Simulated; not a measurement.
# YCo2B2C: a tetragonal deformation path

Aim: for YCo2B2C, look for other minima along a tetragonal path.

Computed with an electronic-structure code (DFT PBEsol, scalar-relativistic, plane waves, PAW, unless a step's input says otherwise).

2 further runs of the same task are left out: 2 set aside as unsound or not needed.

## 1. The structure to begin with

It takes space group I4/mmm (No. 139, tetragonal). Conventional cell: a = 3.489 Å, b = 3.489 Å, c = 10.269 Å, α = 90.00°, β = 90.00°, γ = 90.00°. Y (site symmetry 4/mmm) is surrounded by 4 C at 2.47 Å. Around Co (site symmetry -4m2) lie 4 B at 2.04 Å. B (site symmetry 4mm) is surrounded by 1 C at 1.51 Å and 4 Co at 2.04 Å. Around C (site symmetry 4/mmm) lie 2 B at 1.51 Å.

Coordinates:

```
CELL_PARAMETERS angstrom
-1.74453 1.74453 5.13454
1.74453 -1.74453 5.13454
1.74453 1.74453 -5.13454
ATOMIC_POSITIONS crystal
Y 0.50000 0.50000 0.00000
Co 0.75000 0.25000 0.50000
Co 0.25000 0.75000 0.50000
B 0.14659 0.14659 0.00000
B 0.85341 0.85341 0.00000
C 0.00000 0.00000 0.00000
```

It goes back to an entry of the Materials Project, which need not be the stable form.

It is the result of an earlier relaxation at this level (volume 10.42 Å³/atom; gap on the mesh: none (metal)).

## 2. The undisturbed cell

input.yaml reads:

```yaml
crystal:
  lattice:
    - [-1.7445294613, 1.7445294613, 5.1345377352]
    - [1.7445294613, -1.7445294613, 5.1345377352]
    - [1.7445294613, 1.7445294613, -5.1345377352]
  atoms:
    - { symbol: "Y", position: [0.5, 0.5, 0.0] }
    - { symbol: Co, position: [0.75, 0.25, 0.5] }
    - { symbol: Co, position: [0.25, 0.75, 0.5] }
    - { symbol: B, position: [0.1465875044, 0.1465875044, 0.0] }
    - { symbol: B, position: [0.8534124956, 0.8534124956, 0.0] }
    - { symbol: C, position: [0.0, 0.0, 0.0] }
basis:
  ecutwfc: 420
kpoints:
  mp_grid: { grid: [22, 22, 22] }
hamiltonian:
  xc: pbesol
scf:
  occupations: { method: gaussian, width: 0.15 }
output:
  forces: true
  stress: true
  eigenvalues: true
  write_density: true
  write_potential: true
  elf: true
  volumetric_format: npy
```

Command:

```bash
$ dft run input.yaml --threads 1 --pin off --max-ram 2560MiB --backend cpu --events-out ev --progress --plain --runs-dir out
```

Standard output, cut to the lines that bear on the results:

```text
Warning: RAYON_NUM_THREADS=1 ignored (pool sized by the plan → 1); use --threads N
[...]
Pseudopotentials: kind: paw
Pseudopotential: Y, paw, valence charge 11, recommended cutoff 420 eV (normal), Y.paw
Pseudopotential: Co, paw, valence charge 17, recommended cutoff 420 eV (normal), Co.paw
Pseudopotential: B, paw, valence charge 3, recommended cutoff 420 eV (normal), B.paw
Pseudopotential: C, paw, valence charge 4, recommended cutoff 420 eV (normal), C.paw
Functional definition: PBEsol
[...]
Crystal: 6 atoms, lattice volume = 62.505 Å³
Basis set: ecut = 420 eV, 1209 PW (Γ), exchange–correlation on 80×80×80 points (8 copies of the dense FFT grid, shifted against one another)
Bands: 34, of which v1, the nominal top of the filled ones, is band 28 counted from 1 (27 counted from 0)
Symmetry: 16 space group operations
Space group: I4/mmm (ITA 139), of the structure as read, at distance tolerance 4.0e-5 Å
k-points: 834 of 10648
[...]
SCF iter   1: F=—  HF=-14536.091762 eV  |F-HF|=—  |Δ(HF+E_count)|=         —  Δρ=2.19e-2  dr2=2.22e-1  ethr=1.77e-3  ⟨swp⟩=5.3  Hψ=104668  notcnv=0
[...]
SCF iter   8: F=-14536.064586 eV  HF=-14536.064586 eV  |F-HF|=1.27e-8  |Δ(HF+E_count)|=   1.56e-7  Δρ=9.23e-6  dr2=3.94e-8  ethr=1.82e-10  ⟨swp⟩=11.9  Hψ=194855  notcnv=0
[...]
SCF converged after 8 iterations
Free energy (F): -14536.064586 eV
[...]
E sigma→0 (E₀):  -14536.042296 eV
Entropy (-TS):   -0.044579 eV (-7.430 meV/atom)
Fermi energy:    14.463395 eV
[...]
--- Forces (eV/Å), atoms counted from 1 ---
  atom   1  Y      0.00000000     0.00000000    -0.00000000
  atom   2  Co     0.00000000     0.00000000     0.00000000
  atom   3  Co     0.00000000    -0.00000000     0.00000000
  atom   4  B     -0.00000000     0.00000000     0.00236066
  atom   5  B     -0.00000000     0.00000000    -0.00236066
  atom   6  C     -0.00000000     0.00000000    -0.00000000
[...]
--- Stress (GPa, compression-positive) ---
        0.009878       0.000000       0.000000
        0.000000       0.009878       0.000000
        0.000000       0.000000       0.118740
  P = ⅓ Tr σ = 0.0462 GPa (0.462 kbar)
--- Band table (eV; the first three rows and the last of 834) ---
[...]
```

Run time: 2.5 min. Hardware: 1 thread of Arm Neoverse V1, shared host; peak memory 1.3 GiB.

Axes a, b and c in the maps are those of this run's conventional cell (a, b, c = 3.489, 3.489, 10.269 Å).

Density in a lattice plane of the grid's cell (edges 3.49 and 10.27 Å, at 0.000 of the third edge), which holds Y and Co and B and C.

Ten even steps from ' ' (0.11 e/Å³) to '@' (50.88 e/Å³):
```
                
                
                
        ..      
      ::@@::    
        ..      
                
                
                
                
                
                
                
        ..      
      ::@@::    
        ..      
                
                
                
                
```
Columns run along the first of these edges and rows up along the second, over one cell in 8 and 20 even steps from the bottom left corner. Atoms in the plane (fractional): Y at (0.00, 0.50), Co at (0.50, 0.75), Co at (0.50, 0.25), B at (0.00, 0.15), B at (0.00, 0.85), C at (0.00, 0.00).

ELF in the same plane.

Values, 12 rows by 6 columns:
```
0.83 0.71 0.32 0.15 0.32 0.71
0.04 0.61 0.28 0.22 0.28 0.61
0.48 0.28 0.44 0.98 0.45 0.28
0.20 0.23 0.16 0.22 0.17 0.23
0.74 0.40 0.07 0.15 0.07 0.40
0.33 0.86 0.15 0.10 0.15 0.86
0.74 0.40 0.07 0.15 0.07 0.40
0.20 0.23 0.17 0.22 0.16 0.23
0.48 0.28 0.45 0.98 0.44 0.28
0.04 0.61 0.28 0.22 0.28 0.61
0.83 0.71 0.32 0.15 0.32 0.71
0.00 0.70 0.51 0.10 0.51 0.70
```
Columns run along the first of these edges and rows up along the second, over one cell in 6 and 12 even steps from the bottom left corner. Atoms in the plane (fractional): Y at (0.00, 0.50), Co at (0.50, 0.75), Co at (0.50, 0.25), B at (0.00, 0.15), B at (0.00, 0.85), C at (0.00, 0.00).

Both are smooth fields of the valence electrons: close to the nuclei they are not physical.

Outside the cores ELF peaks at 0.88 on the B–C line, 0.7 Å from B; 0.76 in the shell around C, 0.8 Å from C; 0.70 beside B, off the lines to its neighbours, 0.7 Å from B.

Reference values: F = -14536.0646 eV; pressure 0.05 GPa; largest force 0.002 eV/Å; gap on the mesh none (metal).

## 3. Next: a tetragonal deformation path

At fixed volume and fractional coordinates, lengths along (0.000, 0.000, 1.000) are scaled against those across it; ρ is that ratio over its starting value.

## 4. At ρ = 0.850

Changes to input.yaml since step 2:

```diff
@@ -2,5 +2,5 @@
   lattice:
-    - [-1.7445294613, 1.7445294613, 5.1345377352]
-    - [1.7445294613, -1.7445294613, 5.1345377352]
-    - [1.7445294613, 1.7445294613, -5.1345377352]
+    - [-1.8416425177, 1.8416425177, 4.6073085781]
+    - [1.8416425177, -1.8416425177, 4.6073085781]
+    - [1.8416425177, 1.8416425177, -4.6073085781]
   atoms:
```

Command:

```bash
$ dft run input.yaml --threads 1 --pin off --max-ram 2560MiB --backend cpu --events-out ev --progress --plain --runs-dir out
```

Standard output, cut to the lines that bear on the results:

```text
Warning: RAYON_NUM_THREADS=1 ignored (pool sized by the plan → 1); use --threads N
[...]
[... 6 set-up lines as earlier in the session ...]
[...]
Crystal: 6 atoms, lattice volume = 62.505 Å³
Basis set: ecut = 420 eV, 1219 PW (Γ), exchange–correlation on 72×72×72 points (8 copies of the dense FFT grid, shifted against one another)
Bands: 34, of which v1, the nominal top of the filled ones, is band 28 counted from 1 (27 counted from 0)
[... 2 set-up lines as earlier in the session ...]
[...]
SCF iter   7: F=-14534.973489 eV  HF=-14534.973489 eV  |F-HF|=3.70e-8  |Δ(HF+E_count)|=   3.65e-7  Δρ=1.02e-5  dr2=7.66e-8  ethr=1.82e-10  ⟨swp⟩=11.8  Hψ=196771  notcnv=0
[...]
SCF converged after 7 iterations
Free energy (F): -14534.973489 eV
[...]
E sigma→0 (E₀):  -14534.955152 eV
Entropy (-TS):   -0.036675 eV (-6.112 meV/atom)
Fermi energy:    14.585517 eV
[...]
--- Forces (eV/Å), atoms counted from 1 ---
  atom   1  Y      0.00000000     0.00000000     0.00000000
  atom   2  Co     0.00000000     0.00000000     0.00000000
  atom   3  Co     0.00000000    -0.00000000     0.00000000
  atom   4  B      0.00000000     0.00000000     5.58660479
  atom   5  B      0.00000000     0.00000000    -5.58660479
  atom   6  C     -0.00000000     0.00000000     0.00000000
[...]
--- Stress (GPa, compression-positive) ---
      -10.504188       0.000000       0.000000
        0.000000     -10.504188      -0.000000
        0.000000       0.000000      43.471305
  P = ⅓ Tr σ = 7.4876 GPa (74.876 kbar)
--- Band table (eV; the first three rows and the last of 834) ---
[...]
```

Wall time 2.3 min (1 thread of Arm Neoverse V1, shared host); peak memory 1.3 GiB.

Axes a, b and c in the maps are those of this run's conventional cell (a, b, c = 3.683, 3.683, 9.215 Å).

Density in a lattice plane of the grid's cell (edges 3.68 and 9.21 Å, at 0.000 of the third edge), which holds Y and Co and B and C.

Ten even steps from ' ' (0.09 e/Å³) to '@' (50.69 e/Å³):
```
                    
                    
                    
          ::        
        --@@--      
          ::        
                    
                    
                    
                    
                    
                    
                    
          ::        
        --@@--      
          ::        
                    
                    
                    
                    
```
Columns run along the first of these edges and rows up along the second, over one cell in 10 and 20 even steps from the bottom left corner. Atoms in the plane (fractional): Y at (0.00, 0.50), Co at (0.50, 0.75), Co at (0.50, 0.25), B at (0.00, 0.15), B at (0.00, 0.85), C at (0.00, 0.00).

ELF in the same plane.

Ten even steps from '0' (0.00) to '9' (0.98):
```
8874111478
6653222356
0153121351
4652464256
6522898225
3221464122
0112122211
5411222114
8861010168
3783000387
8861010168
5411222114
0112221211
3221464122
6522898225
4652464256
0153121351
6653222356
8874111478
0365101563
```
Columns run along the first of these edges and rows up along the second, over one cell in 10 and 20 even steps from the bottom left corner. Atoms in the plane (fractional): Y at (0.00, 0.50), Co at (0.50, 0.75), Co at (0.50, 0.25), B at (0.00, 0.15), B at (0.00, 0.85), C at (0.00, 0.00).

Both are smooth fields of the valence electrons: close to the nuclei they are not physical.

Maxima of ELF outside the ion cores: 0.91 on the C–B line, 0.6 Å from C; 0.70 beside B, off the lines to its neighbours, 0.8 Å from B.

## 5. ρ = 1.200

Changes to input.yaml since step 4:

```diff
@@ -2,5 +2,5 @@
   lattice:
-    - [-1.8416425177, 1.8416425177, 4.6073085781]
-    - [1.8416425177, -1.8416425177, 4.6073085781]
-    - [1.8416425177, 1.8416425177, -4.6073085781]
+    - [-1.6416650765, 1.6416650765, 5.7981420006]
+    - [1.6416650765, -1.6416650765, 5.7981420006]
+    - [1.6416650765, 1.6416650765, -5.7981420006]
   atoms:
@@ -24,5 +24 @@
   eigenvalues: true
-  write_density: true
-  write_potential: true
-  elf: true
-  volumetric_format: npy
```

Command:

```bash
$ dft run input.yaml --threads 1 --pin off --max-ram 2560MiB --backend cpu --events-out ev --progress --plain --runs-dir out
```

Standard output, cut to the lines that bear on the results:

```text
[...]
SCF converged after 8 iterations
Free energy (F): -14534.832797 eV
[...]
E sigma→0 (E₀):  -14534.804856 eV
Entropy (-TS):   -0.055881 eV (-9.313 meV/atom)
Fermi energy:    14.302515 eV
[...]
--- Forces (eV/Å), atoms counted from 1 ---
  atom   1  Y      0.00000000     0.00000000    -0.00000000
  atom   2  Co     0.00000000     0.00000000     0.00000000
  atom   3  Co     0.00000000    -0.00000000     0.00000000
  atom   4  B      0.00000000     0.00000000    -1.82134255
  atom   5  B      0.00000000     0.00000000     1.82134255
  atom   6  C     -0.00000000     0.00000000     0.00000000
[...]
--- Stress (GPa, compression-positive) ---
       21.183138       0.000000       0.000000
        0.000000      21.183138       0.000000
       -0.000000       0.000000     -31.157404
  P = ⅓ Tr σ = 3.7363 GPa (37.363 kbar)
--- Band table (eV; the first three rows and the last of 834) ---
[...]
```

Run time: 97 s. Hardware: 1 thread of Arm Neoverse V1, shared host; peak memory 1.3 GiB.

## 6. Variant: ecutwfc 25.7 Ry

Changes to input.yaml since step 5:

```diff
@@ -13,3 +13,3 @@
 basis:
-  ecutwfc: 420
+  ecutwfc: "25.7 Ry"
 kpoints:
@@ -22,3 +22,3 @@
   forces: true
+  eigenvalues: true
   stress: true
-  eigenvalues: true
```

Command:

```bash
$ dft run input.yaml --threads 1 --pin off --max-ram 2560MiB --backend cpu --events-out ev --progress --plain --runs-dir out
```

Standard output, cut to the lines that bear on the results:

```text
Warning: basis.ecutwfc = 349.6663132609458 eV is below the records' recommended 420 eV, and the density's cutoff is lower with it unless basis.ecutrho_ratio is high enough to keep the records' density cutoff: compare with a run at a higher cutoff
Warning: RAYON_NUM_THREADS=1 ignored (pool sized by the plan → 1); use --threads N
[...]
[... 6 set-up lines as earlier in the session ...]
[...]
Crystal: 6 atoms, lattice volume = 62.505 Å³
Basis set: ecut = 349.6663132609458 eV, 885 PW (Γ), FFT grids on a1+a3, a2+a3, a3, exchange–correlation on 48×48×80 points (8 copies of the dense FFT grid, shifted against one another)
[...]
k-points: 834 of 10648
[...]
SCF iter   1: F=—  HF=-14534.718353 eV  |F-HF|=—  |Δ(HF+E_count)|=         —  Δρ=3.01e-2  dr2=4.40e-1  ethr=1.77e-3  ⟨swp⟩=5.4  Hψ=104573  notcnv=0
[...]
SCF iter   8: F=-14534.660568 eV  HF=-14534.660568 eV  |F-HF|=2.86e-8  |Δ(HF+E_count)|=   3.06e-8  Δρ=7.58e-6  dr2=2.94e-8  ethr=1.82e-10  ⟨swp⟩=8.5  Hψ=105888  notcnv=0
[...]
SCF converged after 8 iterations
Free energy (F): -14534.660568 eV
[...]
E sigma→0 (E₀):  -14534.632649 eV
Entropy (-TS):   -0.055837 eV (-9.306 meV/atom)
Fermi energy:    14.290834 eV
[...]
--- Forces (eV/Å), atoms counted from 1 ---
  atom   1  Y      0.00000000     0.00000000     0.00000000
  atom   2  Co     0.00000000    -0.00000000     0.00000000
  atom   3  Co     0.00000000     0.00000000     0.00000000
  atom   4  B      0.00000000     0.00000000    -1.86308337
  atom   5  B     -0.00000000     0.00000000     1.86308337
  atom   6  C     -0.00000000     0.00000000     0.00000000
[...]
--- Stress (GPa, compression-positive) ---
       21.565874       0.000000       0.000000
        0.000000      21.565874       0.000000
       -0.000000      -0.000000     -31.148666
  P = ⅓ Tr σ = 3.9944 GPa (39.944 kbar)
--- Band table (eV; the first three rows and the last of 834) ---
[...]
```

Run time: 67 s. Hardware: 1 thread of Arm Neoverse V1, shared host; peak memory 1.1 GiB.

| run | ending | energy change | pressure (GPa) | gap (eV) | force (eV/Å) | cycles | time |
| --- | --- | --- | --- | --- | --- | --- | --- |
| step 5 | converged | 0 | 3.7 | 0.00 | 1.82 | 8 | 97 s |
| variant | converged | +28.7 meV/atom | 4.0 | 0.00 | 1.86 | 8 | 67 s |

Changing the cutoff moves the energy by +28.7 meV/atom, and the largest force goes from 1.82 to 1.86 eV/Å. The lower cutoff gives the higher energy: the smaller basis describes the state less well. The log warns that the cutoff is under what these potentials recommend, so the shift is basis error. Cost: 67 s against 97 s. These settings are too coarse to quote as the system's properties.

## 7. At ρ = 0.920

Changes to input.yaml since step 5:

```diff
@@ -2,5 +2,5 @@
   lattice:
-    - [-1.6416650765, 1.6416650765, 5.7981420006]
-    - [1.6416650765, -1.6416650765, 5.7981420006]
-    - [1.6416650765, 1.6416650765, -5.7981420006]
+    - [-1.7936967959, 1.7936967959, 4.8569082731]
+    - [1.7936967959, -1.7936967959, 4.8569082731]
+    - [1.7936967959, 1.7936967959, -4.8569082731]
   atoms:
```

Command:

```bash
$ dft run input.yaml --threads 1 --pin off --max-ram 2560MiB --backend cpu --events-out ev --progress --plain --runs-dir out
```

Standard output, cut to the lines that bear on the results:

```text
[...]
SCF converged after 8 iterations
Free energy (F): -14535.786863 eV
[...]
E sigma→0 (E₀):  -14535.766565 eV
Entropy (-TS):   -0.040596 eV (-6.766 meV/atom)
Fermi energy:    14.531587 eV
[...]
--- Forces (eV/Å), atoms counted from 1 ---
  atom   1  Y      0.00000000     0.00000000     0.00000000
  atom   2  Co     0.00000000     0.00000000     0.00000000
  atom   3  Co     0.00000000     0.00000000     0.00000000
  atom   4  B      0.00000000    -0.00000000     2.26866117
  atom   5  B      0.00000000    -0.00000000    -2.26866117
  atom   6  C     -0.00000000     0.00000000     0.00000000
[...]
--- Stress (GPa, compression-positive) ---
       -6.133205       0.000000       0.000000
        0.000000      -6.133205       0.000000
        0.000000       0.000000      19.767373
  P = ⅓ Tr σ = 2.5003 GPa (25.003 kbar)
--- Band table (eV; the first three rows and the last of 834) ---
[...]
```

Run time: 95 s. Hardware: 1 thread of Arm Neoverse V1, shared host; peak memory 1.3 GiB.

## 8. ρ = 1.100

Changes to input.yaml since step 7:

```diff
@@ -2,5 +2,5 @@
   lattice:
-    - [-1.7936967959, 1.7936967959, 4.8569082731]
-    - [1.7936967959, -1.7936967959, 4.8569082731]
-    - [1.7936967959, 1.7936967959, -4.8569082731]
+    - [-1.6899768146, 1.6899768146, 5.4713748954]
+    - [1.6899768146, -1.6899768146, 5.4713748954]
+    - [1.6899768146, 1.6899768146, -5.4713748954]
   atoms:
```

Command:

```bash
$ dft run input.yaml --threads 1 --pin off --max-ram 2560MiB --backend cpu --events-out ev --progress --plain --runs-dir out
```

Standard output, cut to the lines that bear on the results:

```text
Warning: RAYON_NUM_THREADS=1 ignored (pool sized by the plan → 1); use --threads N
[...]
[... 6 set-up lines as earlier in the session ...]
[...]
Crystal: 6 atoms, lattice volume = 62.505 Å³
Basis set: ecut = 420 eV, 1199 PW (Γ), FFT grids on a1+a3, a2+a3, a3, exchange–correlation on 48×48×80 points (8 copies of the dense FFT grid, shifted against one another)
Bands: 34, of which v1, the nominal top of the filled ones, is band 28 counted from 1 (27 counted from 0)
[... 1 set-up line as earlier in the session ...]
[...]
SCF iter   8: F=-14535.726553 eV  HF=-14535.726553 eV  |F-HF|=3.10e-8  |Δ(HF+E_count)|=   1.59e-7  Δρ=1.07e-5  dr2=6.14e-8  ethr=1.82e-10  ⟨swp⟩=8.0  Hψ=122803  notcnv=0
[...]
SCF converged after 8 iterations
Free energy (F): -14535.726553 eV
[...]
E sigma→0 (E₀):  -14535.697777 eV
Entropy (-TS):   -0.057552 eV (-9.592 meV/atom)
Fermi energy:    14.343484 eV
[...]
--- Forces (eV/Å), atoms counted from 1 ---
  atom   1  Y     -0.00000000     0.00000000     0.00000000
  atom   2  Co     0.00000000    -0.00000000     0.00000000
  atom   3  Co     0.00000000     0.00000000     0.00000000
  atom   4  B      0.00000000    -0.00000000    -1.40079254
  atom   5  B      0.00000000     0.00000000     1.40079254
  atom   6  C      0.00000000     0.00000000     0.00000000
[...]
--- Stress (GPa, compression-positive) ---
        9.524394      -0.000000      -0.000000
       -0.000000       9.524394       0.000000
        0.000000       0.000000     -17.544465
  P = ⅓ Tr σ = 0.5014 GPa (5.014 kbar)
--- Band table (eV; the first three rows and the last of 834) ---
[...]
```

Wall time 97 s (1 thread of Arm Neoverse V1, shared host); peak memory 1.3 GiB.

(Part 1 of 2 ends here.)
